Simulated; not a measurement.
**C2H6FNSi: single points with varied inputs**

Aim: run C2H6FNSi under a spread of inputs, and see what each costs and gives.

Method: the settings change from run to run; program: unnamed code, Gaussian basis.

## (1) The molecule

An earlier PBE0-D4 in a triple-zeta def2 set relaxation fixed the geometry.

11 atoms, charge 0, spin multiplicity 1.

Atoms are counted from 1 here; the program's logs count them from 0.

Bond lengths: N1–C2 1.263 Å, N1–H6 1.023 Å, C2–C3 1.495 Å, C2–H7 1.094 Å, C3–F4 1.392 Å, C3–Si5 1.913 Å, C3–H8 1.097 Å, Si5–H9 1.483 Å, Si5–H10 1.483 Å, Si5–H11 1.485 Å. Angles: C2–N1–H6 111.5°, N1–C2–C3 127.2°, N1–C2–H7 118.6°, C3–C2–H7 114.2°, C2–C3–F4 109.8°, C2–C3–Si5 111.0°, C2–C3–H8 110.1°, F4–C3–Si5 108.5°, F4–C3–H8 107.8°, Si5–C3–H8 109.6°, C3–Si5–H9 108.9°, C3–Si5–H10 108.9°, C3–Si5–H11 107.6°, H9–Si5–H10 110.6°, H9–Si5–H11 110.4°, H10–Si5–H11 110.4°.

Geometry (Å):

```mol
C2H6FNSi
  3D, bonds by distance, orders not assigned

 11 10  0  0  0  0  0  0  0  0999 V2000
   -1.8686    0.4566    1.0260 N   0  0
   -0.7455   -0.1044    1.1632 C   0  0
    0.0683   -0.7686    0.0990 C   0  0
    1.0022   -1.6215    0.6815 F   0  0
    1.0016    0.5252   -0.9572 Si  0  0
   -2.2146    0.3745    0.0668 H   0  0
   -0.2670   -0.0857    2.1473 H   0  0
   -0.5794   -1.3728   -0.5475 H   0  0
    1.8325    1.3670   -0.0631 H   0  0
    1.8517   -0.1832   -1.9451 H   0  0
   -0.0159    1.3557   -1.6503 H   0  0
  1  2  8  0
  2  3  8  0
  3  4  8  0
  3  5  8  0
  1  6  8  0
  2  7  8  0
  3  8  8  0
  5  9  8  0
  5 10  8  0
  5 11  8  0
M  END
```

## (2) PBEsol/def2-TZVP

Options: the search for lower states set to off.

File in.yaml:

```yaml
crystal:
  periodic: [false, false, false]
  atoms:
    - {symbol: N, position_ang: [-1.868570, 0.456602, 1.026039]}
    - {symbol: C, position_ang: [-0.745502, -0.104363, 1.163165]}
    - {symbol: C, position_ang: [0.068292, -0.768558, 0.098959]}
    - {symbol: F, position_ang: [1.002195, -1.621492, 0.681521]}
    - {symbol: Si, position_ang: [1.001556, 0.525170, -0.957167]}
    - {symbol: H, position_ang: [-2.214628, 0.374507, 0.066843]}
    - {symbol: H, position_ang: [-0.266964, -0.085669, 2.147288]}
    - {symbol: H, position_ang: [-0.579373, -1.372792, -0.547509]}
    - {symbol: H, position_ang: [1.832535, 1.367042, -0.063068]}
    - {symbol: H, position_ang: [1.851724, -0.183189, -1.945119]}
    - {symbol: H, position_ang: [-0.015866, 1.355741, -1.650251]}
basis:
  gaussian: {orbitals: def2-TZVP}
hamiltonian: {xc: {name: PBEsol}}
scf: {lower_state_search: off}
```

Launch:

```
dft run in.yaml --threads 4 --pin off --events-out ev --progress --plain --max-ram 10444MiB
```

What it wrote:

```text
Functional definition: PBEsol
  name "PBEsol"
  cite "Perdew et al., Phys. Rev. Lett. 100, 136406 (2008) doi:10.1103/PhysRevLett.100.136406"
  cite "Perdew, Burke & Ernzerhof, Phys. Rev. Lett. 77, 3865 (1996) doi:10.1103/PhysRevLett.77.3865"
  parent pbesol
  exchange = pbesol_x
  correlation = pbesol_c
these checks for a lower state are left out or cut short: stability, starts, cluster_reference, orbital_swaps, neighbouring_geometries, increment
1187 factors; their error is unknown
mean field evaluation 1: about -14200.2972 eV, gradient 6.3e1 eV
mean field evaluation 2: about -14172.0851 eV, gradient 1.2e2 eV
mean field evaluation 4: about -14208.1687 eV, gradient 1.9e1 eV
mean field evaluation 8: about -14208.9713 eV, gradient 1.8e-1 eV
mean field evaluation 16: about -14208.9406 eV, gradient 2.3e-4 eV
mean field -14208.94056114 eV, -522.1689344561 hartree, gradient 4.1e-6 eV, S^2 0.000000; 0 other end points of the search recorded, 0 dependent functions left out
reference -14208.94060222 eV, -522.1689359659 hartree; 24, 24 occupied and 173, 173 virtual orbitals, 1187 factors
Total energy: -14208.94060222 eV, -522.1689359659 hartree
Checks for a lower state left out: stability, starts, cluster_reference, orbital_swaps, neighbouring_geometries, increment
```

It took 0.95 s on 4 threads of Arm Neoverse V2, shared host.

## (3) wPBEh/6-31G*

Options: unrestricted orbitals, the search for lower states set to off.

in.yaml, as its differences from that of step 2:

```diff
@@ -15,4 +15,6 @@
 basis:
-  gaussian: {orbitals: def2-TZVP}
-hamiltonian: {xc: {name: PBEsol}}
+  gaussian: {orbitals: "6-31G*"}
+magnetization: {spin_polarized: true, initial_magnetization: 0}
+hamiltonian: {xc: {name: wPBEh}}
 scf: {lower_state_search: off}
+output: {forces: true}
```

Same command.

What it wrote:

```text
Functional definition: wPBEh
  name "wPBEh"
  cite "Heyd, Scuseria & Ernzerhof, J. Chem. Phys. 118, 8207 (2003) doi:10.1063/1.1564060"
  cite "Krukau, Vydrov, Izmaylov & Scuseria, J. Chem. Phys. 125, 224106 (2006) doi:10.1063/1.2404663"
  cite "Heyd & Scuseria, J. Chem. Phys. 120, 7274 (2004) doi:10.1063/1.1668634"
  cite "Ernzerhof & Perdew, J. Chem. Phys. 109, 3313 (1998) doi:10.1063/1.476928"
  cite "Perdew, Burke & Ernzerhof, Phys. Rev. Lett. 77, 3865 (1996) doi:10.1103/PhysRevLett.77.3865"
  parent pbe
  parameter a = 0.25
  parameter omega = 0.11/bohr
  exchange = wpbe_x - a*pbe_x_sr(omega) + a*exact_x_sr(omega)
  correlation = pbe_c
these checks for a lower state are left out or cut short: stability, starts, cluster_reference, orbital_swaps, neighbouring_geometries, increment
911 factors; integrals over basis functions are off by at most 8.3e-4 eV
122 factors; integrals over basis functions are off by at most 3.7e-7 eV
mean field evaluation 1: about -14240.9422 eV, gradient 3.1e1 eV
mean field evaluation 2: about -14236.4271 eV, gradient 4.3e1 eV
mean field evaluation 4: about -14245.0738 eV, gradient 2.0e0 eV
mean field evaluation 8: about -14245.1084 eV, gradient 2.1e-1 eV
mean field evaluation 16: about -14245.1085 eV, gradient 3.4e-5 eV
mean field -14245.10854576 eV, -523.4980833754 hartree, gradient 4.1e-6 eV, S^2 0.000000; 0 other end points of the search recorded, 0 dependent functions left out
the calculation of the forces begins
reference -14245.10857600 eV, -523.4980844867 hartree; 24, 24 occupied and 67, 67 virtual orbitals, 911 factors
Total energy: -14245.10857600 eV, -523.4980844867 hartree
Atom 0 at    -1.868570     0.456602     1.026039 Å, force    -0.398438     0.281520     0.174882 eV/Å
Atom 1 at    -0.745502    -0.104363     1.163165 Å, force     0.283187    -0.164820     0.030341 eV/Å
Atom 2 at     0.068292    -0.768558     0.098959 Å, force     0.067156    -0.137084    -0.087210 eV/Å
Atom 3 at     1.002195    -1.621492     0.681521 Å, force     0.080572     0.009058     0.049668 eV/Å
Atom 4 at     1.001556     0.525170    -0.957167 Å, force    -0.009559    -0.018851     0.044012 eV/Å
Atom 5 at    -2.214628     0.374507     0.066843 Å, force    -0.022415    -0.031276    -0.129951 eV/Å
Atom 6 at    -0.266964    -0.085669     2.147288 Å, force     0.010904     0.013511     0.049460 eV/Å
Atom 7 at    -0.579373    -1.372792    -0.547509 Å, force    -0.075013    -0.036864    -0.053234 eV/Å
Atom 8 at     1.832535     1.367042    -0.063068 Å, force     0.038725     0.031553     0.017246 eV/Å
Atom 9 at     1.851724    -0.183189    -1.945119 Å, force     0.047557    -0.007116    -0.042998 eV/Å
Atom 10 at    -0.015866     1.355741    -1.650251 Å, force    -0.022674     0.060369    -0.052217 eV/Å
Dipole moment:     0.087917    -0.048991    -0.401483 e Å
Checks for a lower state left out: stability, starts, cluster_reference, orbital_swaps, neighbouring_geometries, increment
```

Wall time 1.4 s (4 threads of Arm Neoverse V2, shared host).

Largest force 0.518 eV/Å, dipole 1.99 D, ⟨S²⟩ 0.000.

## (4) BHLYP/6-31G

This run has charge -1, multiplicity 2, coordinates scaled by 1.25, D3(BJ) with three-body dispersion.

File in.yaml:

```yaml
crystal:
  periodic: [false, false, false]
  atoms:
    - {symbol: N, position_ang: [-2.335713, 0.570752, 1.282549]}
    - {symbol: C, position_ang: [-0.931877, -0.130453, 1.453957]}
    - {symbol: C, position_ang: [0.085365, -0.960698, 0.123699]}
    - {symbol: F, position_ang: [1.252743, -2.026865, 0.851901]}
    - {symbol: Si, position_ang: [1.251944, 0.656462, -1.196458]}
    - {symbol: H, position_ang: [-2.768285, 0.468133, 0.083553]}
    - {symbol: H, position_ang: [-0.333704, -0.107086, 2.684110]}
    - {symbol: H, position_ang: [-0.724216, -1.715990, -0.684386]}
    - {symbol: H, position_ang: [2.290669, 1.708803, -0.078835]}
    - {symbol: H, position_ang: [2.314655, -0.228986, -2.431399]}
    - {symbol: H, position_ang: [-0.019832, 1.694676, -2.062813]}
basis:
  gaussian: {orbitals: 6-31G}
total_charge: -1
magnetization: {spin_polarized: true, initial_magnetization: 1}
hamiltonian: {xc: {name: BHLYP}, dispersion: d3bjatm}
output: {forces: true}
```

The command is unchanged.

What it wrote:

```text
Functional definition: BHLYP
  name "BHLYP"
  cite "Becke, J. Chem. Phys. 98, 1372 (1993) doi:10.1063/1.464304"
  cite "Becke, Phys. Rev. A 38, 3098 (1988) doi:10.1103/PhysRevA.38.3098"
  cite "Lee, Yang & Parr, Phys. Rev. B 37, 785 (1988) doi:10.1103/PhysRevB.37.785"
  parameter a = 0.5
  exchange = (1 - a)*b88_x + a*exact_x
  correlation = lyp_c
794 factors; integrals over basis functions are off by at most 2.6e-4 eV
mean field evaluation 1: about -14234.3673 eV, gradient 2.5e1 eV
mean field evaluation 2: about -14219.3836 eV, gradient 6.1e1 eV
mean field evaluation 4: about -14238.3310 eV, gradient 4.0e0 eV
mean field evaluation 8: about -14238.4194 eV, gradient 4.7e-1 eV
mean field evaluation 16: about -14238.4522 eV, gradient 1.4e-1 eV
mean field evaluation 32: about -14238.4408 eV, gradient 2.6e-1 eV
mean field -14238.45311203 eV, -523.2535006971 hartree, gradient 9.7e-6 eV, S^2 0.817474; 4 other end points of the search recorded, 0 dependent functions left out
the calculation of the forces begins
reference -14238.45329301 eV, -523.2535073477 hartree; 25, 24 occupied and 36, 37 virtual orbitals, 794 factors
Total energy: -14238.76686118 eV, -523.2650307657 hartree
Atom 0 at    -2.335713     0.570752     1.282549 Å, force     4.587318    -2.575795    -2.827801 eV/Å
Atom 1 at    -0.931877    -0.130453     1.453957 Å, force    -2.083178    -0.640182    -0.202839 eV/Å
Atom 2 at     0.085365    -0.960698     0.123699 Å, force    -2.225101    -0.480234     1.831015 eV/Å
Atom 3 at     1.252743    -2.026865     0.851901 Å, force    -2.842745     2.411309    -1.710042 eV/Å
Atom 4 at     1.251944     0.656462    -1.196458 Å, force     0.105578    -0.369716    -0.014767 eV/Å
Atom 5 at    -2.768285     0.468133     0.083553 Å, force     2.180482    -0.100795     4.167283 eV/Å
Atom 6 at    -0.333704    -0.107086     2.684110 Å, force    -2.076407     0.290129    -4.427888 eV/Å
Atom 7 at    -0.724216    -1.715990    -0.684386 Å, force     2.782069     2.210578     2.822081 eV/Å
Atom 8 at     2.290669     1.708803    -0.078835 Å, force    -1.328819    -1.188303    -1.730350 eV/Å
Atom 9 at     2.314655    -0.228986    -2.431399 Å, force    -0.945045     1.465620     1.134787 eV/Å
Atom 10 at    -0.019832     1.694676    -2.062813 Å, force     1.845849    -1.022610     0.958521 eV/Å
Dipole moment:     0.130744    -0.166460    -0.326907 e Å
```

Run time: 3.7 s. Hardware: 4 threads of Arm Neoverse V2, shared host.

Largest force 5.973 eV/Å, ⟨S²⟩ 0.817.

## (5) HSE06/pcseg-2

This run has charge -1, multiplicity 2, a point charge of 1.00 e beside it, D3(BJ) dispersion, the search for lower states set to off.

File in.yaml:

```yaml
crystal:
  periodic: [false, false, false]
  atoms:
    - {symbol: N, position_ang: [-1.868570, 0.456602, 1.026039]}
    - {symbol: C, position_ang: [-0.745502, -0.104363, 1.163165]}
    - {symbol: C, position_ang: [0.068292, -0.768558, 0.098959]}
    - {symbol: F, position_ang: [1.002195, -1.621492, 0.681521]}
    - {symbol: Si, position_ang: [1.001556, 0.525170, -0.957167]}
    - {symbol: H, position_ang: [-2.214628, 0.374507, 0.066843]}
    - {symbol: H, position_ang: [-0.266964, -0.085669, 2.147288]}
    - {symbol: H, position_ang: [-0.579373, -1.372792, -0.547509]}
    - {symbol: H, position_ang: [1.832535, 1.367042, -0.063068]}
    - {symbol: H, position_ang: [1.851724, -0.183189, -1.945119]}
    - {symbol: H, position_ang: [-0.015866, 1.355741, -1.650251]}
basis:
  gaussian: {orbitals: pcseg-2, point_charges: [{charge: 1.00, position_ang: [6.506, 0.798, -0.014]}]}
total_charge: -1
magnetization: {spin_polarized: true, initial_magnetization: 1}
hamiltonian: {xc: {name: HSE06}, dispersion: d3bj}
scf: {lower_state_search: off}
output: {forces: true}
```

Launched as before.

What it wrote:

```text
Functional definition: HSE06
  name "HSE06"
  cite "Heyd, Scuseria & Ernzerhof, J. Chem. Phys. 118, 8207 (2003) doi:10.1063/1.1564060"
  cite "Krukau, Vydrov, Izmaylov & Scuseria, J. Chem. Phys. 125, 224106 (2006) doi:10.1063/1.2404663"
  cite "Heyd & Scuseria, J. Chem. Phys. 120, 7274 (2004) doi:10.1063/1.1668634"
  cite "Ernzerhof & Perdew, J. Chem. Phys. 109, 3313 (1998) doi:10.1063/1.476928"
  cite "Perdew, Burke & Ernzerhof, Phys. Rev. Lett. 77, 3865 (1996) doi:10.1103/PhysRevLett.77.3865"
  parent pbe
  parameter a = 0.25
  parameter omega = 0.11/bohr
  # The whole range is PBE's own exchange, as in plane waves. The composition of these papers is wPBEh.
  exchange = pbe_x - a*pbe_x_sr(omega) + a*exact_x_sr(omega)
  correlation = pbe_c
these checks for a lower state are left out or cut short: stability, starts, cluster_reference, orbital_swaps, neighbouring_geometries, increment
1234 factors; their error is unknown
95 factors; integrals over basis functions are off by at most 6.3e-7 eV
mean field evaluation 1: about -14241.7311 eV, gradient 3.8e1 eV
mean field evaluation 2: about -14142.2402 eV, gradient 1.1e2 eV
mean field evaluation 4: about -14247.8342 eV, gradient 1.4e1 eV
mean field evaluation 8: about -14248.5762 eV, gradient 3.2e-1 eV
mean field evaluation 16: about -14248.5955 eV, gradient 2.0e-3 eV
mean field -14248.59554549 eV, -523.6262282516 hartree, gradient 5.5e-6 eV, S^2 0.754332; 0 other end points of the search recorded, 0 dependent functions left out
the calculation of the forces begins
reference -14248.59559915 eV, -523.6262302236 hartree; 25, 24 occupied and 213, 214 virtual orbitals, 1234 factors
Total energy: -14248.74802409 eV, -523.6318317372 hartree
Atom 0 at    -1.868570     0.456602     1.026039 Å, force    -2.527827     1.410486    -0.494547 eV/Å
Atom 1 at    -0.745502    -0.104363     1.163165 Å, force     2.395634    -1.963829    -0.104638 eV/Å
Atom 2 at     0.068292    -0.768558     0.098959 Å, force    -1.525162     0.550242     1.157001 eV/Å
Atom 3 at     1.002195    -1.621492     0.681521 Å, force     0.709320    -0.419949     0.125541 eV/Å
Atom 4 at     1.001556     0.525170    -0.957167 Å, force     0.575091     0.022722    -0.306903 eV/Å
Atom 5 at    -2.214628     0.374507     0.066843 Å, force     0.021439    -0.059159     0.128117 eV/Å
Atom 6 at    -0.266964    -0.085669     2.147288 Å, force     0.166739     0.159931    -0.047339 eV/Å
Atom 7 at    -0.579373    -1.372792    -0.547509 Å, force    -0.010741     0.134935    -0.106148 eV/Å
Atom 8 at     1.832535     1.367042    -0.063068 Å, force     0.254956     0.055342     0.103057 eV/Å
Atom 9 at     1.851724    -0.183189    -1.945119 Å, force     0.391831     0.145685    -0.420713 eV/Å
Atom 10 at    -0.015866     1.355741    -1.650251 Å, force    -0.045534    -0.031763     0.036716 eV/Å
Dipole moment:    -0.468537    -0.696993     0.100047 e Å
Checks for a lower state left out: stability, starts, cluster_reference, orbital_swaps, neighbouring_geometries, increment
```

Run time: 5.5 s. Hardware: 4 threads of Arm Neoverse V2, shared host; peak memory 0.71 GiB.

Largest force 3.099 eV/Å, ⟨S²⟩ 0.754.

## (6) r2SCANh/pcseg-2

Options: finite nuclei, D3(BJ) with three-body dispersion, relativity set to scalar.

in.yaml, as its differences from that of step 5:

```diff
@@ -15,7 +15,4 @@
 basis:
-  gaussian: {orbitals: pcseg-2, point_charges: [{charge: 1.00, position_ang: [6.506, 0.798, -0.014]}]}
-total_charge: -1
-magnetization: {spin_polarized: true, initial_magnetization: 1}
-hamiltonian: {xc: {name: HSE06}, dispersion: d3bj}
-scf: {lower_state_search: off}
+  gaussian: {orbitals: pcseg-2, nuclear_model: gaussian}
+hamiltonian: {xc: {name: r2SCANh}, dispersion: d3bjatm, pseudopotentials: {relativity: scalar}}
 output: {forces: true}
```

Same command.

What it wrote:

```text
Functional definition: r2SCANh
  name "r2SCANh"
  cite "Bursch, Neugebauer, Ehlert & Grimme, J. Chem. Phys. 156, 134105 (2022) doi:10.1063/5.0086040"
  cite "Furness, Kaplan, Ning, Perdew & Sun, J. Phys. Chem. Lett. 11, 8208 (2020) doi:10.1021/acs.jpclett.0c02405"
  cite "Furness, Kaplan, Ning, Perdew & Sun, J. Phys. Chem. Lett. 11, 9248 (2020) doi:10.1021/acs.jpclett.0c03077"
  parent r2scan
  parameter a = 0.1
  parameter k0 = 0.174
  parameter k1 = 0.065
  parameter a1 = 4.9479
  exchange = (1 - a)*r2scan_x(k0 = k0, k1 = k1, a1 = a1) + a*exact_x
  correlation = r2scan_c
1197 factors; their error is unknown
mean field evaluation 1: about -14266.1542 eV, gradient 5.5e1 eV
mean field evaluation 2: about -14260.1592 eV, gradient 7.2e1 eV
mean field evaluation 4: about -14272.3733 eV, gradient 6.1e0 eV
mean field evaluation 8: about -14272.4588 eV, gradient 1.7e-1 eV
mean field evaluation 16: about -14272.4241 eV, gradient 3.0e-4 eV
mean field -14272.42408833 eV, -524.5019110497 hartree, gradient 6.1e-5 eV, S^2 0.000000; 0 other end points of the search recorded, 0 dependent functions left out
the calculation of the forces begins
reference -14272.42410366 eV, -524.5019116130 hartree; 24, 24 occupied and 214, 214 virtual orbitals, 1197 factors
Total energy: -14272.49101678 eV, -524.5043706248 hartree
Relativity: scalar
Atom 0 at    -1.868570     0.456602     1.026039 Å, force    -0.070991     0.025463    -0.063498 eV/Å
Atom 1 at    -0.745502    -0.104363     1.163165 Å, force     0.064801    -0.011348     0.053923 eV/Å
Atom 2 at     0.068292    -0.768558     0.098959 Å, force    -0.145073     0.093131    -0.141004 eV/Å
Atom 3 at     1.002195    -1.621492     0.681521 Å, force     0.115941    -0.097726     0.063209 eV/Å
Atom 4 at     1.001556     0.525170    -0.957167 Å, force     0.033252     0.048461    -0.038324 eV/Å
Atom 5 at    -2.214628     0.374507     0.066843 Å, force     0.045576    -0.005473     0.075013 eV/Å
Atom 6 at    -0.266964    -0.085669     2.147288 Å, force    -0.033039    -0.006045    -0.080105 eV/Å
Atom 7 at    -0.579373    -1.372792    -0.547509 Å, force     0.049534     0.040113     0.054625 eV/Å
Atom 8 at     1.832535     1.367042    -0.063068 Å, force    -0.067608    -0.071020    -0.062690 eV/Å
Atom 9 at     1.851724    -0.183189    -1.945119 Å, force    -0.067032     0.051564     0.081127 eV/Å
Atom 10 at    -0.015866     1.355741    -1.650251 Å, force     0.074639    -0.067122     0.057726 eV/Å
Dipole moment:     0.100502    -0.020634    -0.419213 e Å
```

It took 5.5 s on 4 threads of Arm Neoverse V2, shared host; peak memory 0.63 GiB.

Largest force 0.223 eV/Å, dipole 2.07 D.

## (7) PBE-QIDH/cc-pVTZ

Set apart from the defaults: atoms shaken by 0.03 Å, a grid of angular degree 47.

File in.yaml:

```yaml
crystal:
  periodic: [false, false, false]
  atoms:
    - {symbol: N, position_ang: [-1.863249, 0.488048, 0.987912]}
    - {symbol: C, position_ang: [-0.741183, -0.082182, 1.176529]}
    - {symbol: C, position_ang: [0.057055, -0.742895, 0.072722]}
    - {symbol: F, position_ang: [1.003516, -1.597517, 0.671267]}
    - {symbol: Si, position_ang: [0.970535, 0.600265, -0.910344]}
    - {symbol: H, position_ang: [-2.140105, 0.391071, 0.061975]}
    - {symbol: H, position_ang: [-0.279099, -0.131788, 2.153984]}
    - {symbol: H, position_ang: [-0.560712, -1.373594, -0.581138]}
    - {symbol: H, position_ang: [1.847046, 1.417127, -0.061181]}
    - {symbol: H, position_ang: [1.910425, -0.214018, -1.969075]}
    - {symbol: H, position_ang: [-0.027017, 1.338819, -1.656011]}
basis:
  gaussian: {orbitals: cc-pVTZ, final_grid: {core_spheres: 20, valence_spheres: 16, degree: 47}}
hamiltonian: {xc: {name: PBE-QIDH}}
output: {forces: true}
```

Launched as before.

What it wrote:

```text
Functional definition: PBE-QIDH
  name "PBE-QIDH"
  cite "Brémond, Sancho-García, Pérez-Jiménez & Adamo, J. Chem. Phys. 141, 031101 (2014) doi:10.1063/1.4890314"
  cite "Perdew, Burke & Ernzerhof, Phys. Rev. Lett. 77, 3865 (1996) doi:10.1103/PhysRevLett.77.3865"
  parameter a = 3^(-1/3)
  parameter c = 1/3
  exchange = (1 - a)*pbe_x + a*exact_x
  correlation = (1 - c)*pbe_c + c*(mp2_os + mp2_ss)
1380 factors; integrals over basis functions are off by at most 8.8e-4 eV
mean field evaluation 1: about -14231.2778 eV, gradient 3.8e1 eV
mean field evaluation 2: about -14231.4841 eV, gradient 3.8e1 eV
mean field evaluation 4: about -14234.6249 eV, gradient 5.0e0 eV
mean field evaluation 8: about -14234.6977 eV, gradient 3.3e-1 eV
mean field evaluation 16: about -14234.6983 eV, gradient 3.9e-4 eV
mean field -14234.69825061 eV, -523.1155120851 hartree, gradient 3.7e-6 eV, S^2 0.000000; 0 other end points of the search recorded, 0 dependent functions left out
9 core orbitals not correlated: weight in the atoms' cores, before any rotation towards them, 1.000 or more for the frozen orbitals, at most 0.000 for the correlated occupied ones
reference -14234.69826250 eV, -523.1155125217 hartree; 15, 15 occupied and 214, 214 virtual orbitals, 1380 factors
second order -27.72316083 eV of doubles, -0.00000000 eV of singles
the calculation of the forces begins
Total energy: -14243.93931611 eV, -523.4551149781 hartree
Atom 0 at    -1.863249     0.488048     0.987912 Å, force     1.290089    -0.034961     2.597127 eV/Å
Atom 1 at    -0.741183    -0.082182     1.176529 Å, force    -0.732558    -0.370005    -1.177280 eV/Å
Atom 2 at     0.057055    -0.742895     0.072722 Å, force     0.348341    -0.353526     1.044563 eV/Å
Atom 3 at     1.003516    -1.597517     0.671267 Å, force    -0.360192     0.436396    -0.361087 eV/Å
Atom 4 at     0.970535     0.600265    -0.910344 Å, force     1.748509    -1.855534    -1.591237 eV/Å
Atom 5 at    -2.140105     0.391071     0.061975 Å, force    -0.666733    -0.127079    -2.149637 eV/Å
Atom 6 at    -0.279099    -0.131788     2.153984 Å, force    -0.026488     0.208573     0.142376 eV/Å
Atom 7 at    -0.560712    -1.373594    -0.581138 Å, force     0.036434     0.369384     0.230776 eV/Å
Atom 8 at     1.847046     1.417127    -0.061181 Å, force    -0.104209     0.142521     0.162450 eV/Å
Atom 9 at     1.910425    -0.214018    -1.969075 Å, force    -1.153679     1.113070     1.292137 eV/Å
Atom 10 at    -0.027017     1.338819    -1.656011 Å, force    -0.379514     0.471162    -0.190187 eV/Å
Dipole moment:     0.044482     0.034979    -0.322717 e Å
```

It took 19 s on 4 threads of Arm Neoverse V2, shared host; peak memory 0.78 GiB.

Largest force 3.005 eV/Å, dipole 1.57 D.

[end of part 1 of 2]
